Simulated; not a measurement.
# Si3IrRu: the cost of one run

Method: DFT PBE, scalar-relativistic, plane waves, PAW.

1 further run of the same task is left out (it didn't finish).

## 1. The starting structure

The structure is cubic, space group Pm-3m (No. 221). The conventional cell has a = 4.007 Å, b = 4.007 Å, c = 4.007 Å, α = 90.00°, β = 90.00°, γ = 90.00°. Ru (site symmetry m-3m) is surrounded by 12 Si at 2.83 Å. Around Ir (site symmetry m-3m) lie 6 Si at 2.00 Å.

Coordinates:

```cif
data_structure
_symmetry_space_group_name_H-M 'P 1'
_symmetry_Int_Tables_number 1
_cell_length_a 4.0070
_cell_length_b 4.0070
_cell_length_c 4.0070
_cell_angle_alpha 90.000
_cell_angle_beta 90.000
_cell_angle_gamma 90.000
_cell_volume 64.34
loop_
_atom_site_label
_atom_site_type_symbol
_atom_site_fract_x
_atom_site_fract_y
_atom_site_fract_z
_atom_site_occupancy
Si1 Si 0.50000 0.00000 0.00000 1
Si2 Si 0.00000 0.50000 0.00000 1
Si3 Si 0.00000 0.00000 0.50000 1
Ru1 Ru 0.50000 0.50000 0.50000 1
Ir1 Ir 0.00000 0.00000 0.00000 1
```

Recipe of the guess: species swapped into a database cell of MgAgF3 (Pm-3m, No. 221), with Ir on the Mg sites, Ru on the Ag sites and Si on the F sites. The dimensions are guesses.

## 2. A first look at the guess

Input file input.yaml:

```yaml
crystal:
  lattice:
    - [4.00699779, 0.0, 0.0]
    - [0.0, 4.00699779, 0.0]
    - [0.0, 0.0, 4.00699779]
  atoms:
    - { symbol: Si, position: [0.5, 0.0, 0.0] }
    - { symbol: Si, position: [0.0, 0.5, 0.0] }
    - { symbol: Si, position: [0.0, 0.0, 0.5] }
    - { symbol: Ru, position: [0.5, 0.5, 0.5] }
    - { symbol: Ir, position: [0.0, 0.0, 0.0] }
basis:
  ecutwfc: 420
kpoints:
  mp_grid: { grid: [4, 4, 4] }
hamiltonian:
  xc: pbe
scf:
  occupations: { method: gaussian, width: 0.1 }
  lower_state_search: "off"
output:
  forces: true
  stress: true
  eigenvalues: true
```

Command:

```sh
$ dft run input.yaml --threads 1 --pin off --max-ram 2560MiB --backend cpu --events-out ev --progress --plain --runs-dir out
```

Q: Estimate wall time and peak memory on 1 thread of Arm Neoverse V1, shared host.

About 1.5 s, with a peak of 0.31 GiB.
